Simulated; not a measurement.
# Sn in [Kr] 4d10 5s2 5p2: an all-electron calculation

Aim: the levels, the sizes of the orbitals and the parts of the energy of neutral tin.

The numbers are computed with a radial shooting solver on a logarithmic mesh, Libxc functionals (Dirac Kohn-Sham, BLYP, spin-unpolarised, spherical densities, finite nucleus; open shells fill j = l - 1/2 first), except any that are marked as measured or tabulated.

## (1) The system

* element: tin (Z = 50)
* charge: 0
* electrons: 50
* configuration: [Kr] 4d10 5s2 5p2
* nuclear rms radius: 4.6519 fm

## (2) Self-consistent calculation

Settings of this run:

```text
Z 50
configuration [Kr] 4d10 5s2 5p2 6s0 4f0 5d0 6p0
relativity Dirac
functional b88,lyp
spin unpolarised
j_filling energy
nucleus finite rms 4.6519 fm
c 137.035999084
```

Q: Predict the outcome of this run.

**Answer**, as computed:

```
                        quantity                   value
                    total energy     -6179.49159 hartree
exchange-correlation share of it                  2.68 %
                            −T/E                  1.0530
          highest occupied level        5p1/2, -3.729 eV
    most extended occupied level  5p1/2, <r> = 3.18 bohr
 radius at density 0.001 e/bohr³               4.70 bohr
    maxima of the radial density                       4
         ionisation energy, NIST         7.344 (exp.) eV
```

5 principal shells are occupied and 4 maxima appear in the radial density; where shells overlap, one shows as a shoulder or not at all. −T/E is 1.053: with relativity the kinetic term as defined here no longer equals −E. The top level binds by 3.729 eV, 51 % of the NIST ionisation energy of 7.344 eV; the potential of a semilocal functional falls off too fast, so its top eigenvalue is too shallow. Spin polarisation and multiplet splitting are left out.

**Sources of the measured values.**

From NIST: ionisation energy of Sn 7.34392 eV.

Run time: the run behind this took 0.19 s of wall time on one thread (processor not recorded).
